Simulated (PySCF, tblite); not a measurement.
# C5H10O2: infrared bands and NMR shifts

What infrared bands and NMR shifts should C5H10O2 (`CCCC(=O)OC`) show?

Computed with tblite 0.8.0 and PySCF 2.14.0, with density-fitted response routines of our own, on a single molecule in the gas phase. Atoms count from 0, in the outputs and in this text.

### Step 1. Starting geometry

17 atoms, charge 0, multiplicity 1; geometry from: GFN2-xTB.

Bonds of the start (Å): C0–C1 1.52, C1–C2 1.53, C2–C3 1.51, C3–O4 1.20, C3–O5 1.34, O5–C6 1.42, C0–H7 1.09, C0–H8 1.09, C0–H9 1.09, C1–H10 1.09, C1–H11 1.09, C2–H12 1.09, C2–H13 1.09, C6–H14 1.09, C6–H15 1.09, C6–H16 1.09.

### Step 2. Infrared spectrum with GFN2-xTB

The job: settings as JSON, then the geometry in Å.

```
{"job": {"kind": "ir", "xc": "GFN2-xTB", "basis": "xTB"}, "charge": 0, "multiplicity": 1}
C     -1.946509     0.705787     0.390768
C     -1.662023    -0.673853    -0.189273
C     -0.359002    -1.263377     0.360380
C      0.822531    -0.430303    -0.077530
O      1.146794    -0.225472    -1.216942
O      1.474177     0.075014     0.978542
C      2.599326     0.895632     0.697129
H     -1.983232     0.664600     1.477369
H     -1.170244     1.409986     0.100079
H     -2.900369     1.080576     0.027327
H     -1.584442    -0.605766    -1.275548
H     -2.483881    -1.350160     0.053155
H     -0.222592    -2.271098    -0.036207
H     -0.380075    -1.302840     1.449256
H      2.343247     1.642572    -0.057142
H      2.873113     1.372402     1.635004
H      3.426184     0.288330     0.323186
```

**Question.** This job is followed by: GIAO PBE0/pcSseg-1 NMR shielding, non-relativistic, gas phase. Predict these results of the whole session: strongest single infrared mode (GFN2-xTB); zero-point energy (GFN2-xTB); 13C shifts against TMS (PBE0/pcSseg-1); 1H shifts against TMS (PBE0/pcSseg-1, means over atoms taken as alike); 17O shifts against H2O (PBE0/pcSseg-1).

As calculated:

| quantity | value |
| --- | --- |
| strongest single infrared mode (GFN2-xTB) | 1778 cm⁻¹, 396 km/mol |
| zero-point energy (GFN2-xTB) | 90.1 kcal/mol |
| 13C shifts against TMS (PBE0/pcSseg-1) | 181.2, 53.2, 40.3, 24.5, 15.8 ppm |
| 1H shifts against TMS (PBE0/pcSseg-1, means over atoms taken as alike) | 3.86, 2.32, 1.74, 0.92 ppm |
| 17O shifts against H2O (PBE0/pcSseg-1) | 427.4, 202.0 ppm |
| measured, and computed on the same scale | C2 δ 35.6, 40.3; C1 δ 18.9, 24.5; C0 δ 13.8, 15.8; H12 δ 2.22, 2.32; H10 δ 1.65, 1.74; H7 δ 0.98, 0.92 ppm |

In words: No mode is imaginary among the 45: a minimum at this level. The strongest single mode, at 1778 cm⁻¹, moves mainly C3 and O4. Unscaled tight-binding wavenumbers are off by several per cent, some by more. Its intensities can rank the bands wrongly. C3 (ester carbonyl carbon) lies farthest downfield among carbon, at 181.2 ppm; it is a carbonyl in resonance with an O or N lone pair, the region of acids, esters and amides. The most deshielded hydrogen is H14, H15, H16 (mean) (hydrogen on a methyl carbon bonded to O), at 3.86 ppm: its carbon carries O, hence the downfield position. At PBE0/pcSseg-1: Shielding is most anisotropic at O4 (span 695 ppm, paramagnetic term -496 ppm). 3 measured 13C shifts can be compared: mean absolute error 4.1 ppm, mean signed error +4.1 ppm. Against the measured 1H shifts the unscaled results are off by 0.08 ppm on average (signed mean +0.04, 3 signals). Vibration, temperature and solvent are missing from the calculation, and it holds one conformer, so part of the miss against the measured shifts is not the functional's.

**Sources of the measured values.**

From Pretsch, Buehlmann, Badertscher, Structure Determination of Organic Compounds, 4th ed. (2009), for a solution: 13C shift of C2 against TMS 35.6 ppm; 13C shift of C1 against TMS 18.9 ppm; 13C shift of C0 against TMS 13.8 ppm; 1H shift of H12, H13 against TMS 2.22 ppm; 1H shift of H10, H11 against TMS 1.65 ppm; 1H shift of H7, H8, H9 against TMS 0.98 ppm.

Time and hardware: one of the runs behind this, the PBE0/pcSseg-1 NMR shielding run (17 atoms in its input), took 32 s (wall time) on one thread (processor not recorded).
